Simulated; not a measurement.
# FePt3: how settings move the results, part 3 of 4

Aim, for FePt3: sweep the smearing width on a coarse mesh, then see how the ratio of density to wavefunction cutoff moves the results.

DFT PBE, scalar-relativistic, plane waves, PAW.

## Step 8: Ratio of density to wavefunction cutoff set to 2

Contents of input.yaml:

```yaml
crystal:
  lattice:
    - [3.864, 0.0, 0.0]
    - [0.0, 3.864, 0.0]
    - [0.0, 0.0, 3.864]
  atoms:
    - { symbol: Fe, position: [0.0, 0.0, 0.0], spin: 3.6 }
    - { symbol: Pt, position: [0.0, 0.5, 0.5], spin: 0.42 }
    - { symbol: Pt, position: [0.5, 0.0, 0.5], spin: 0.42 }
    - { symbol: Pt, position: [0.5, 0.5, 0.0], spin: 0.42 }
basis:
  ecutwfc: 420
  ecutrho_ratio: 2
kpoints:
  mp_grid: { grid: [12, 12, 12] }
hamiltonian:
  xc: pbe
scf:
  occupations: { method: gaussian, width: 0.1 }
output:
  forces: true
  stress: true
  eigenvalues: true
  populations: true
magnetization:
  spin_polarized: true
```

The run is started by

```bash
$ dft run input.yaml --threads 1 --pin off --max-ram 2560MiB --backend cpu --events-out ev --progress --plain --runs-dir out
```

Output:

```text
Warning: basis.ecutrho_ratio = 2 (ecutrho = 840 eV) is below the records' recommended 1680 eV
settings of this run that can trade accuracy for cost: basis.ecutrho_ratio < 4. Do not mix this run's numbers with those of runs without the same settings; the input reference describes each key
Warning: RAYON_NUM_THREADS=1 ignored (pool sized by the plan → 1); use --threads N
Engine: dft, x86_64-unknown-linux-gnu
Pseudopotentials: kind: paw
Pseudopotential: Fe, paw, valence charge 16, recommended cutoff 420 eV (normal), Fe.paw
Pseudopotential: Pt, paw, valence charge 18, recommended cutoff 420 eV (normal), Pt.paw
Functional definition: PBE
  parameter kappa = 0.804
  parameter beta = 0.06672455060314922
  exchange = pbe_x(kappa = kappa, mu = beta*pi^2/3)
  correlation = pbe_c(beta = beta)
Crystal: 4 atoms, lattice volume = 57.691 Å³
Basis set: ecut = 420 eV, 1141 PW (Γ), exchange–correlation on 48×48×48 points (8 copies of the dense FFT grid, shifted against one another)
Bands: 45, of which v1, the nominal top of the filled ones, is band 35 counted from 1 (34 counted from 0)
Symmetry: 48 space group operations
Space group: Pm-3m (ITA 221), of the structure as read, at distance tolerance 3.9e-5 Å
Magnetic group: BNS 221.92 (UNI 1594), of the structure as read, at distance tolerance 3.9e-5 Å
k-points: 84 of 1728
Non-local potential: Fe, projectors of the file, l = 0: 3, l = 1: 2, l = 2: 3, l = 3: 1
Non-local potential: Pt, projectors of the file, l = 0: 3, l = 1: 2, l = 2: 2, l = 3: 1
PAW form: soft (Blöchl's): semilocal exchange-correlation on the pseudo side does not see the compensation charge
PAW one-centre angular grid: Fe, 590 points (default); XC on 64 Gauss nodes
PAW one-centre angular grid: Pt, 590 points (default); XC on 64 Gauss nodes
Initial density: superposition of atomic densities (chi_scale 0.1, normalization cell)
Starting moments: Σ|m| = 4.86 μB on 4 of 4 sites
Initial wavefunctions: pseudopotential atomic-orbital guess
Functional: x = pbe(κ = 0.804, μ = 0.2195149727645171), c = pbe(β = 0.06672455060314922)
SCF iter   1: F=—  HF=-42050.552166 eV  |F-HF|=—  |Δ(HF+E_count)|=         —  Δρ=4.50e-2 (↑3.71e-2 ↓4.50e-2)  dr2=3.90e0  dr2_m=3.81e-2  M=4.344 μB ∫|m|=4.394 μB  β_m=0.30  ethr=3.10e-3  ⟨swp⟩=5.9  Hψ=24869  notcnv=0  defer=51
Mixer restart at iter 1: flushing history
preconditioner: auto → Kerker (q_TF=auto, 2.818 Å⁻¹)  [metal: Δε(μ)=0.002 eV  Ē_g=9.477 eV  σ=0.100 eV  W_gap=0.01  n_scr=26 (ndim 8)  ℏωp=30.1 eV  f_vac=0.000  D(μ)=4.79/eV (n_scr^D=56)]
spin=Collinear: Kerker preconditioning applied to the charge; magnetization (m = ρ↑ − ρ↓) channel mixes plain (no charge-response kernel on spin).
SCF iter   2: F=—  HF=-42050.317008 eV  |F-HF|=—  |Δ(HF+E_count)|=   2.35e-1  Δρ=3.29e-2 (↑2.62e-2 ↓3.29e-2)  dr2=2.16e0  dr2_m=1.91e-2  M=4.310 μB ∫|m|=4.380 μB  β_m=0.65  ethr=3.10e-3  ⟨swp⟩=2.0  Hψ=9962  notcnv=0  defer=509
SCF iter   3: F=—  HF=-42050.275486 eV  |F-HF|=—  |Δ(HF+E_count)|=   4.15e-2  Δρ=9.03e-3 (↑9.03e-3 ↓7.99e-3)  dr2=7.38e-2  dr2_m=2.77e-3  M=4.330 μB ∫|m|=4.472 μB  β_m=0.65  ethr=3.08e-3  ⟨swp⟩=2.4  Hψ=12025  notcnv=0  defer=513
SCF iter   4: F=—  HF=-42050.263454 eV  |F-HF|=—  |Δ(HF+E_count)|=   1.20e-2  Δρ=4.62e-3 (↑4.62e-3 ↓3.78e-3)  dr2=4.36e-2  dr2_m=1.06e-3  M=4.312 μB ∫|m|=4.463 μB  β_m=0.66  ethr=1.05e-4  ⟨swp⟩=2.0  Hψ=15447  notcnv=0  defer=518
SCF iter   5: F=—  HF=-42050.257459 eV  |F-HF|=—  |Δ(HF+E_count)|=   6.00e-3  Δρ=5.38e-3 (↑1.16e-3 ↓5.38e-3)  dr2=1.19e-2  dr2_m=4.54e-3  M=4.373 μB ∫|m|=4.530 μB  β_m=0.83  ethr=6.23e-5  ⟨swp⟩=2.3  Hψ=10771  notcnv=0  defer=517
SCF iter   6: F=—  HF=-42050.263755 eV  |F-HF|=—  |Δ(HF+E_count)|=   6.30e-3  Δρ=2.05e-3 (↑7.05e-4 ↓2.05e-3)  dr2=3.56e-3  dr2_m=3.83e-4  M=4.381 μB ∫|m|=4.541 μB  β_m=0.91  ethr=1.70e-5  ⟨swp⟩=1.9  Hψ=9143  notcnv=0  defer=518
SCF iter   7: F=—  HF=-42050.263986 eV  |F-HF|=—  |Δ(HF+E_count)|=   2.31e-4  Δρ=5.92e-4 (↑1.25e-4 ↓5.92e-4)  dr2=2.03e-4  dr2_m=4.16e-5  M=4.373 μB ∫|m|=4.533 μB  β_m=0.96  ethr=5.09e-6  ⟨swp⟩=2.4  Hψ=12217  notcnv=0  defer=514
SCF iter   8: F=—  HF=-42050.264024 eV  |F-HF|=—  |Δ(HF+E_count)|=   3.85e-5  Δρ=1.37e-4 (↑4.63e-5 ↓1.37e-4)  dr2=1.05e-5  dr2_m=2.32e-6  M=4.375 μB ∫|m|=4.535 μB  β_m=0.98  ethr=2.90e-7  ⟨swp⟩=1.8  Hψ=8905  notcnv=0  defer=514
SCF iter   9: F=—  HF=-42050.264022 eV  |F-HF|=—  |Δ(HF+E_count)|=   1.87e-6  Δρ=6.50e-5 (↑2.66e-5 ↓6.50e-5)  dr2=4.14e-6  dr2_m=3.28e-7  M=4.375 μB ∫|m|=4.535 μB  β_m=0.99  ethr=1.50e-8  ⟨swp⟩=1.7  Hψ=8545  notcnv=0  defer=514
SCF iter  10: F=—  HF=-42050.264022 eV  |F-HF|=—  |Δ(HF+E_count)|=   3.70e-8  Δρ=7.92e-6 (↑3.56e-6 ↓7.92e-6)  dr2=2.69e-8  dr2_m=1.08e-8  M=4.374 μB ∫|m|=4.535 μB  β_m=0.99  ethr=5.91e-9  ⟨swp⟩=2.3  Hψ=10764  notcnv=0  defer=514
SCF iter  11: F=-42050.264022 eV  HF=-42050.264022 eV  |F-HF|=4.38e-8  |Δ(HF+E_count)|=   1.69e-8  Δρ=7.02e-6 (↑1.64e-6 ↓7.02e-6)  dr2=4.96e-8  dr2_m=4.21e-9  M=4.374 μB ∫|m|=4.534 μB  ethr=3.85e-11  ⟨swp⟩=7.7  Hψ=31149  notcnv=0
SCF 1 converged in 11 iterations: F = -42050.264022 eV  dr2 = 4.96e-8
SCF converged after 11 iterations
Magnetization: 4.3743 μB (37.1871 up, 32.8129 down)
Absolute magnetization: 4.5350 μB (∫|ρ↑−ρ↓|, with the PAW one-centre terms)
Spin contamination: 0.0988 ħ² per cell (⟨S²⟩ above its minimum at these occupations)
Per-site moments (μB) at R_I (Å): [(3.2711784074184993, 1.127057498533238), (0.3838363782260228, 1.127057498533238), (0.38383637822602235, 1.127057498533238), (0.383836378226023, 1.127057498533238)]
Free energy (F): -42050.264022 eV
Harris-Foulkes:  -42050.264022 eV  (|F-HF|=4.38e-8)
Internal energy: -42050.244300 eV  (E = F + TS)
E sigma→0 (E₀):  -42050.254161 eV
Entropy (-TS):   -0.019723 eV (-4.931 meV/atom)
Fermi energy:    22.307420 eV
--- Per-component energies (eV) ---
  E_band       = -622.942295
  E_kinetic    = 2260.399995
  E_local      = -6564.678021  (includes V_loc(G=0)·N_el)
  E_nonlocal   = 822.208279
  E_hartree    = 2543.949332
  E_xc         = -903.823323
  E_vxc        = -1061.120763  (∫ρ·V_xc dr)
  E_paw        = -29730.520295  (= ΣΔE_a)
  E_vpaw       = -1167.654209  (= ΣTr[D̂ρ^β])
  E_aug_tail   = 0.012146  (compensation charges beyond the density's cutoff)
  E_ewald      = -10477.792411
  E_smearing   = -0.019723  (= −TS)
  E_closure    = 0.000000  (closes the sum)
  Σ components = -42050.264022   (vs F -42050.264022, Δ=0.00e0)
--- Forces (eV/Å), atoms counted from 1 ---
  atom   1  Fe     0.00000000     0.00000000    -0.00000000
  atom   2  Pt     0.00000000    -0.00000000    -0.00000000
  atom   3  Pt     0.00000000    -0.00000000     0.00000000
  atom   4  Pt     0.00000000     0.00000000     0.00000000
  max |Σ_I F_I| component: 7.84e-25 eV/Å
--- Stress (GPa, compression-positive) ---
        9.250589       0.000000       0.000000
        0.000000       9.250589       0.000000
        0.000000       0.000000       9.250589
  P = ⅓ Tr σ = 9.2506 GPa (92.506 kbar)
--- Band table (eV; the first three rows and the last of 168) ---
  k-point 0 ↑: bands = ["-76.4675", "-76.4261", "-76.4261", "-67.3435", "-33.3774", "-33.3774", "-33.3774", "-30.8979", "-30.8979", "-30.8979", "-30.6536", "-30.6536", "-30.6536", "-30.5270", "-30.5270", "-30.5270", "12.0871", "14.8349", "15.4641", "15.4641", "15.6883", "15.6883", "15.6883", "18.3846", "18.3846", "18.3846", "19.8213", "19.8213", "21.2591", "21.2591", "21.2591", "21.4197", "21.4197", "22.2276", "22.7232", "22.7232", "22.7232", "23.8215", "23.8215", "23.8215", "30.6968", "30.6968", "31.9424", "33.0842", "33.0842"]
  k-point 1 ↑: bands = ["-76.4668", "-76.4267", "-76.4261", "-67.3435", "-33.3773", "-33.3773", "-33.3773", "-30.8945", "-30.8945", "-30.8921", "-30.6546", "-30.6546", "-30.6539", "-30.5339", "-30.5298", "-30.5298", "12.1797", "14.8959", "15.4935", "15.5351", "15.7225", "15.7427", "15.7427", "18.3348", "18.4228", "18.4228", "19.7763", "19.8339", "21.0472", "21.0472", "21.2544", "21.3202", "21.3997", "22.1432", "22.2986", "22.2986", "22.7235", "23.3768", "24.4098", "24.4098", "30.6537", "30.7874", "32.1285", "33.1507", "33.1507"]
  k-point 2 ↑: bands = ["-76.4650", "-76.4285", "-76.4261", "-67.3435", "-33.3769", "-33.3769", "-33.3768", "-30.8847", "-30.8847", "-30.8751", "-30.6576", "-30.6576", "-30.6546", "-30.5539", "-30.5372", "-30.5372", "12.4530", "15.0699", "15.5735", "15.7410", "15.8228", "15.9049", "15.9049", "18.1916", "18.5367", "18.5367", "19.6475", "19.8696", "20.4753", "20.4753", "21.0333", "21.2421", "21.3330", "21.7397", "21.7397", "21.9077", "22.3491", "22.7241", "25.4187", "25.4187", "30.4897", "30.5326", "33.1231", "33.1231", "33.2332"]
  k-point 83 ↓: bands = ["-76.2086", "-76.2086", "-76.2086", "-63.6109", "-30.7653", "-30.5809", "-30.5809", "-30.5809", "-30.2868", "-30.2868", "-30.2399", "-30.2399", "-30.2399", "-29.7051", "-29.7051", "-29.7051", "15.3202", "15.3434", "15.3434", "15.3434", "18.3507", "18.3507", "18.3507", "19.2428", "19.2428", "19.2428", "20.0048", "20.0048", "21.5613", "21.5613", "21.5613", "21.7647", "22.5616", "22.5616", "22.5616", "23.1239", "23.1239", "23.1239", "23.3681", "23.3681", "28.0324", "28.0324", "28.0324", "29.8725", "37.0171"]
--- Löwdin populations: 4 sites ---
  site symbol       q [e]    m [muB]
     0     Fe     15.4281     3.2238
     1     Pt     17.9593     0.4096
     2     Pt     17.9593     0.4096
     3     Pt     17.9593     0.4096
  spilling = 0.009914 (of n_electrons = 70.000000)
settings of this run that can trade accuracy for cost: basis.ecutrho_ratio < 4. Do not mix this run's numbers with those of runs without the same settings; the input reference describes each key
```

Wall time 18 s (1 thread of AMD EPYC 9R45 (Zen 5), shared host); peak memory 0.65 GiB.

This run gives -10512.5635 eV/atom at zero smearing, pressure 9.25 GPa and no gap on the mesh. Site moments in spheres: Fe +3.27, Pt +0.38 (×3) μB; cell moment 4.37 μB. The log warns that the cutoff lies under the recommended one.

## Step 9: Ratio of density to wavefunction cutoff: 3

input.yaml: that of step 8 with these lines changed.

```diff
@@ -12,3 +12,3 @@
   ecutwfc: 420
-  ecutrho_ratio: 2
+  ecutrho_ratio: 3
 kpoints:
```

The run is started by

```bash
$ dft run input.yaml --threads 1 --pin off --max-ram 2560MiB --backend cpu --events-out ev --progress --plain --runs-dir out
```

Output:

```text
Warning: basis.ecutrho_ratio = 3 (ecutrho = 1260 eV) is below the records' recommended 1680 eV
settings of this run that can trade accuracy for cost: basis.ecutrho_ratio < 4. Do not mix this run's numbers with those of runs without the same settings; the input reference describes each key
Warning: RAYON_NUM_THREADS=1 ignored (pool sized by the plan → 1); use --threads N
[... 9 set-up lines as earlier in the session ...]
Crystal: 4 atoms, lattice volume = 57.691 Å³
Basis set: ecut = 420 eV, 1141 PW (Γ), exchange–correlation on 48×48×48 points (8 copies of the dense FFT grid, shifted against one another)
Bands: 45, of which v1, the nominal top of the filled ones, is band 35 counted from 1 (34 counted from 0)
[... 2 set-up lines as earlier in the session ...]
Magnetic group: BNS 221.92 (UNI 1594), of the structure as read, at distance tolerance 3.9e-5 Å
k-points: 84 of 1728
[... 6 set-up lines as earlier in the session ...]
Starting moments: Σ|m| = 4.86 μB on 4 of 4 sites
[... 2 set-up lines as earlier in the session ...]
SCF iter   1: F=—  HF=-42050.552437 eV  |F-HF|=—  |Δ(HF+E_count)|=         —  Δρ=4.50e-2 (↑3.71e-2 ↓4.50e-2)  dr2=3.90e0  dr2_m=3.81e-2  M=4.344 μB ∫|m|=4.390 μB  β_m=0.30  ethr=3.10e-3  ⟨swp⟩=5.9  Hψ=24869  notcnv=0  defer=51
Mixer restart at iter 1: flushing history
preconditioner: auto → Kerker (q_TF=auto, 2.818 Å⁻¹)  [metal: Δε(μ)=0.002 eV  Ē_g=9.477 eV  σ=0.100 eV  W_gap=0.01  n_scr=26 (ndim 8)  ℏωp=30.1 eV  f_vac=0.000  D(μ)=4.79/eV (n_scr^D=56)]
spin=Collinear: Kerker preconditioning applied to the charge; magnetization (m = ρ↑ − ρ↓) channel mixes plain (no charge-response kernel on spin).
SCF iter   2: F=—  HF=-42050.316333 eV  |F-HF|=—  |Δ(HF+E_count)|=   2.36e-1  Δρ=3.29e-2 (↑2.62e-2 ↓3.29e-2)  dr2=2.16e0  dr2_m=1.91e-2  M=4.310 μB ∫|m|=4.378 μB  β_m=0.65  ethr=3.10e-3  ⟨swp⟩=2.0  Hψ=9962  notcnv=0  defer=510
SCF iter   3: F=—  HF=-42050.274009 eV  |F-HF|=—  |Δ(HF+E_count)|=   4.23e-2  Δρ=9.02e-3 (↑9.02e-3 ↓7.99e-3)  dr2=7.37e-2  dr2_m=2.77e-3  M=4.330 μB ∫|m|=4.472 μB  β_m=0.65  ethr=3.08e-3  ⟨swp⟩=2.4  Hψ=12027  notcnv=0  defer=513
SCF iter   4: F=—  HF=-42050.261912 eV  |F-HF|=—  |Δ(HF+E_count)|=   1.21e-2  Δρ=4.61e-3 (↑4.61e-3 ↓3.78e-3)  dr2=4.36e-2  dr2_m=1.06e-3  M=4.312 μB ∫|m|=4.462 μB  β_m=0.66  ethr=1.05e-4  ⟨swp⟩=2.0  Hψ=15447  notcnv=0  defer=518
SCF iter   5: F=—  HF=-42050.255894 eV  |F-HF|=—  |Δ(HF+E_count)|=   6.02e-3  Δρ=5.37e-3 (↑1.16e-3 ↓5.37e-3)  dr2=1.19e-2  dr2_m=4.54e-3  M=4.373 μB ∫|m|=4.529 μB  β_m=0.83  ethr=6.23e-5  ⟨swp⟩=2.2  Hψ=10725  notcnv=0  defer=517
SCF iter   6: F=—  HF=-42050.262197 eV  |F-HF|=—  |Δ(HF+E_count)|=   6.30e-3  Δρ=2.04e-3 (↑6.98e-4 ↓2.04e-3)  dr2=3.51e-3  dr2_m=3.81e-4  M=4.381 μB ∫|m|=4.540 μB  β_m=0.91  ethr=1.70e-5  ⟨swp⟩=1.9  Hψ=9177  notcnv=0  defer=518
SCF iter   7: F=—  HF=-42050.262428 eV  |F-HF|=—  |Δ(HF+E_count)|=   2.31e-4  Δρ=5.88e-4 (↑1.24e-4 ↓5.88e-4)  dr2=1.99e-4  dr2_m=4.09e-5  M=4.373 μB ∫|m|=4.532 μB  β_m=0.96  ethr=5.01e-6  ⟨swp⟩=2.4  Hψ=12240  notcnv=0  defer=514
SCF iter   8: F=—  HF=-42050.262466 eV  |F-HF|=—  |Δ(HF+E_count)|=   3.77e-5  Δρ=1.35e-4 (↑4.63e-5 ↓1.35e-4)  dr2=1.04e-5  dr2_m=2.20e-6  M=4.375 μB ∫|m|=4.534 μB  β_m=0.98  ethr=2.85e-7  ⟨swp⟩=1.8  Hψ=8941  notcnv=0  defer=514
SCF iter   9: F=—  HF=-42050.262464 eV  |F-HF|=—  |Δ(HF+E_count)|=   1.80e-6  Δρ=6.95e-5 (↑2.59e-5 ↓6.95e-5)  dr2=4.53e-6  dr2_m=4.02e-7  M=4.375 μB ∫|m|=4.534 μB  β_m=0.99  ethr=1.49e-8  ⟨swp⟩=1.7  Hψ=8659  notcnv=0  defer=514
SCF iter  10: F=—  HF=-42050.262464 eV  |F-HF|=—  |Δ(HF+E_count)|=   2.86e-8  Δρ=9.46e-6 (↑3.55e-6 ↓9.46e-6)  dr2=4.04e-8  dr2_m=1.59e-8  M=4.374 μB ∫|m|=4.534 μB  β_m=0.99  ethr=6.47e-9  ⟨swp⟩=2.2  Hψ=10416  notcnv=0  defer=514
SCF iter  11: F=-42050.262464 eV  HF=-42050.262464 eV  |F-HF|=6.30e-9  |Δ(HF+E_count)|=   1.49e-8  Δρ=2.52e-6 (↑1.27e-6 ↓2.52e-6)  dr2=8.18e-9  dr2_m=2.96e-10  M=4.374 μB ∫|m|=4.534 μB  ethr=5.77e-11  ⟨swp⟩=7.7  Hψ=31529  notcnv=0
SCF 1 converged in 11 iterations: F = -42050.262464 eV  dr2 = 8.18e-9
SCF converged after 11 iterations
Magnetization: 4.3742 μB (37.1871 up, 32.8129 down)
Absolute magnetization: 4.5343 μB (∫|ρ↑−ρ↓|, with the PAW one-centre terms)
Spin contamination: 0.0988 ħ² per cell (⟨S²⟩ above its minimum at these occupations)
Per-site moments (μB) at R_I (Å): [(3.2692586383008524, 1.127057498533238), (0.38388873345483243, 1.127057498533238), (0.38388873345483254, 1.127057498533238), (0.38388873345483254, 1.127057498533238)]
Free energy (F): -42050.262464 eV
Harris-Foulkes:  -42050.262464 eV  (|F-HF|=6.30e-9)
Internal energy: -42050.242734 eV  (E = F + TS)
E sigma→0 (E₀):  -42050.252599 eV
Entropy (-TS):   -0.019730 eV (-4.933 meV/atom)
Fermi energy:    22.307407 eV
--- Per-component energies (eV) ---
  E_band       = -622.944013
  E_kinetic    = 2260.407110
  E_local      = -6564.661070  (includes V_loc(G=0)·N_el)
  E_nonlocal   = 822.199601
  E_hartree    = 2543.944540
  E_xc         = -903.824774
  E_vxc        = -1061.122599  (∫ρ·V_xc dr)
  E_paw        = -29730.519041  (= ΣΔE_a)
  E_vpaw       = -1167.654418  (= ΣTr[D̂ρ^β])
  E_aug_tail   = 0.003313  (compensation charges beyond the density's cutoff)
  E_ewald      = -10477.792411
  E_smearing   = -0.019730  (= −TS)
  E_closure    = 0.000000  (closes the sum)
  Σ components = -42050.262464   (vs F -42050.262464, Δ=0.00e0)
--- Forces (eV/Å), atoms counted from 1 ---
  atom   1  Fe     0.00000000     0.00000000     0.00000000
  atom   2  Pt    -0.00000000     0.00000000     0.00000000
  atom   3  Pt    -0.00000000     0.00000000    -0.00000000
  atom   4  Pt    -0.00000000     0.00000000     0.00000000
  max |Σ_I F_I| component: 2.94e-25 eV/Å
--- Stress (GPa, compression-positive) ---
        9.202914       0.000000       0.000000
        0.000000       9.202914       0.000000
       -0.000000       0.000000       9.202914
  P = ⅓ Tr σ = 9.2029 GPa (92.029 kbar)
--- Band table (eV; the first three rows and the last of 168) ---
  k-point 0 ↑: bands = ["-76.4676", "-76.4262", "-76.4262", "-67.3432", "-33.3773", "-33.3773", "-33.3773", "-30.8981", "-30.8981", "-30.8981", "-30.6538", "-30.6538", "-30.6538", "-30.5272", "-30.5272", "-30.5272", "12.0870", "14.8349", "15.4642", "15.4642", "15.6883", "15.6883", "15.6883", "18.3848", "18.3848", "18.3848", "19.8216", "19.8216", "21.2593", "21.2593", "21.2593", "21.4198", "21.4198", "22.2277", "22.7233", "22.7233", "22.7233", "23.8213", "23.8213", "23.8213", "30.6969", "30.6969", "31.9425", "33.0839", "33.0839"]
  k-point 1 ↑: bands = ["-76.4670", "-76.4268", "-76.4262", "-67.3432", "-33.3772", "-33.3772", "-33.3772", "-30.8946", "-30.8946", "-30.8923", "-30.6548", "-30.6548", "-30.6540", "-30.5341", "-30.5299", "-30.5299", "12.1797", "14.8959", "15.4936", "15.5352", "15.7225", "15.7427", "15.7427", "18.3349", "18.4229", "18.4229", "19.7766", "19.8342", "21.0473", "21.0473", "21.2545", "21.3203", "21.3997", "22.1432", "22.2986", "22.2986", "22.7235", "23.3766", "24.4096", "24.4096", "30.6537", "30.7875", "32.1285", "33.1504", "33.1504"]
  k-point 2 ↑: bands = ["-76.4651", "-76.4287", "-76.4262", "-67.3432", "-33.3769", "-33.3769", "-33.3767", "-30.8849", "-30.8849", "-30.8753", "-30.6578", "-30.6578", "-30.6548", "-30.5541", "-30.5374", "-30.5374", "12.4530", "15.0699", "15.5736", "15.7411", "15.8228", "15.9050", "15.9050", "18.1917", "18.5369", "18.5369", "19.6478", "19.8699", "20.4754", "20.4754", "21.0333", "21.2423", "21.3330", "21.7397", "21.7397", "21.9077", "22.3490", "22.7242", "25.4185", "25.4185", "30.4897", "30.5327", "33.1228", "33.1228", "33.2332"]
  k-point 83 ↓: bands = ["-76.2088", "-76.2088", "-76.2088", "-63.6110", "-30.7656", "-30.5811", "-30.5811", "-30.5811", "-30.2870", "-30.2870", "-30.2401", "-30.2401", "-30.2401", "-29.7050", "-29.7050", "-29.7050", "15.3203", "15.3434", "15.3434", "15.3434", "18.3507", "18.3507", "18.3507", "19.2429", "19.2429", "19.2429", "20.0048", "20.0048", "21.5615", "21.5615", "21.5615", "21.7645", "22.5616", "22.5616", "22.5616", "23.1239", "23.1239", "23.1239", "23.3679", "23.3679", "28.0324", "28.0324", "28.0324", "29.8727", "37.0171"]
--- Löwdin populations: 4 sites ---
  site symbol       q [e]    m [muB]
     0     Fe     15.4281     3.2237
     1     Pt     17.9593     0.4096
     2     Pt     17.9593     0.4096
     3     Pt     17.9593     0.4096
  spilling = 0.009914 (of n_electrons = 70.000000)
settings of this run that can trade accuracy for cost: basis.ecutrho_ratio < 4. Do not mix this run's numbers with those of runs without the same settings; the input reference describes each key
```

It took 17 s on 1 thread of AMD EPYC 9R45 (Zen 5), shared host; peak memory 0.65 GiB.

This run gives -10512.5631 eV/atom at zero smearing, pressure 9.20 GPa and no gap on the mesh. Site moments in spheres: Fe +3.27, Pt +0.38 (×3) μB; cell moment 4.37 μB. The log warns that the cutoff lies under the recommended one.

[end of part 3 of 4]
